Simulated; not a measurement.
Debugging a single point of Cr3As, space group Fm-3m (the Python package of the program (0.2.0)).

`cr3as.vasp`
```text
Cr3As
1.0
   0.00000000    2.88728000    2.88728000
   2.88728000    0.00000000    2.88728000
   2.88728000    2.88728000    0.00000000
Cr As
3 1
Direct
   0.25000000    0.25000000    0.25000000
   0.75000000    0.75000000    0.75000000
   0.50000000    0.50000000    0.50000000
   0.00000000    0.00000000    0.00000000
```

`scf_cr3as.py`
```python
'''SCF run for Cr3As.'''

import json

import dft as az
from ase.io import read
import numpy as np


def main() -> None:
    atoms = read('cr3as.vasp', format='vasp')
    system = az.Crystal.from_ase(atoms).moments(Cr=2.1)

    # settings of the run
    job = (
        system.calculation()
        .functional(az.Functional.PBE)
        .basis(41 * az.Ry)
        .kpoints(density=3.4)
        .occupations(az.OccupationsMethod.FERMI_DIRAC, width=0.1)
        .spin(az.SpinTreatment.COLLINEAR)
        .scf(nbands=100)
        .stress()
    )
    def show(event):
        row = event['data']
        if event['event'] == 'scf_iter' and row.get('free_energy_ev') is not None:
            print(f'  iteration {row["iter"]:3d}  F = {row["free_energy_ev"]:.6f} eV  residual {row["dr2_ev"]:.2e}')


    result = job.session().plan().execute(on_event=show)
    rep = result.report

    for key in ('converged', 'n_iterations', 'n_electrons', 'n_kpoints', 'n_pw', 'n_symmetry_ops', 'free_energy_ev', 'fermi_energy_ev'):
        print(f'{key:18s} {rep[key]}')

    keep = ['free_energy_ev', 'energy_sigma0_ev', 'fermi_energy_ev', 'n_iterations', 'converged', 'magnetization_mub', 'n_kpoints']
    with open('cr3as.json', 'w') as handle:
        json.dump({key: rep[key] for key in keep}, handle, indent=1)

    # the stress is positive in compression
    stress = np.array(rep['stress_gpa'])
    print(f'pressure {np.trace(stress) / 3:.3f} GPa')
    print(np.round(stress, 3) + 0.0)


if __name__ == '__main__':
    main()
```

```console
$ python scf_cr3as.py
Traceback (most recent call last):
  File "scf_cr3as.py", line 48, in <module>
    main()
    ~~~~^^
  File "scf_cr3as.py", line 22, in main
    .scf(nbands=100)
     ~~~^^^^^^^^^^^^
TypeError: ScfStep.scf() got an unexpected keyword argument 'nbands'
```

Find the fault and give the corrected script.

Mended:

```diff
--- before
+++ after
@@ -21,3 +21,3 @@
         .spin(az.SpinTreatment.COLLINEAR)
-        .scf(nbands=100)
+        .scf(tolerance=1e-07)
         .stress()
```

With that change:

```console
$ python scf_cr3as.py
DeckWarning: output.stress: scf.convergence.dr2_threshold = 1e-7 eV (the SCF's general default) is looser than the 4e-10 eV advised for a printed stress (1e-10 eV for each atom of the cell: 4). What an SCF threshold leaves in a stress goes as its square root, and in the free energy as the threshold itself, and one [...]
  iteration   6  F = -14988.929387 eV  residual 6.56e-03
  iteration   7  F = -14988.936067 eV  residual 3.00e-02
  iteration   8  F = -14988.975438 eV  residual 1.44e-02
  iteration   9  F = -14988.979030 eV  residual 1.38e-03
  iteration  10  F = -14988.959934 eV  residual 3.93e-03
  iteration  11  F = -14988.980162 eV  residual 5.02e-04
  iteration  12  F = -14988.977974 eV  residual 8.68e-05
  iteration  13  F = -14988.981912 eV  residual 2.62e-05
  iteration  14  F = -14988.983702 eV  residual 3.67e-05
  iteration  15  F = -14988.983959 eV  residual 2.55e-05
  iteration  16  F = -14988.983980 eV  residual 3.90e-06
  iteration  17  F = -14988.983984 eV  residual 9.78e-07
  iteration  18  F = -14988.983984 eV  residual 8.48e-07
  iteration  19  F = -14988.983984 eV  residual 2.51e-07
  iteration  20  F = -14988.983985 eV  residual 5.32e-09
  iteration  21  F = -14988.983985 eV  residual 3.20e-08
RunWarning: the starting moments were not kept: 2 of 3 ended reversed and 1 kept their direction, counting a site from 0.1 μB. The largest reversed, site 1 (counted from 0, in the order of the report's site_moments_mub), started with +2.1 μB and closes at -1.1e0 μB in its sphere. The SCF closed on another magnetic [...]
converged          True
n_iterations       21
n_electrons        57.0
n_kpoints          20
n_pw               1459
n_symmetry_ops     48
free_energy_ev     -14988.983984509265
fermi_energy_ev    19.683720464239197
pressure 5.788 GPa
[[5.788 0.    0.   ]
 [0.    5.788 0.   ]
 [0.    0.    5.788]]
```
(Warnings from the package without file and line, shortened.)

It writes `cr3as.json`:
```json
{
 "free_energy_ev": -14988.983984509265,
 "energy_sigma0_ev": -14988.91567462425,
 "fermi_energy_ev": 19.683720464239197,
 "n_iterations": 21,
 "converged": true,
 "magnetization_mub": -0.7604455128361138,
 "n_kpoints": 20
}
```

Caveats:
- Absolute energies stand on the zero of these potentials, so only differences at equal settings mean something. A total without «per atom» is that of the cell as typed.
- The SCF didn't keep the moments it started from (some shrank, vanished or turned); what is printed is the state reached.
- The mesh is modest for a metal, so energies can be off by several to tens of meV an atom and pressures by half a GPa or more; differences at equal mesh fare better.
- An absolute Fermi energy rests on an arbitrary zero of the periodic potential and has no direct meaning.
- Pressure is positive in compression.
- At these settings the cell as given stands under about 6 GPa, so it isn't at this functional's equilibrium volume.
- This cell is a computed structure, which may not be the phase found in nature.

(Lines on the test bed's own set-up are left out of the output.)

Run times: 3 timed runs behind this (inputs of 4 atoms; 1 unconverged or failed) lasted 0.9 to 17 s of wall time each, on one thread (processor not recorded). The program was a development build.
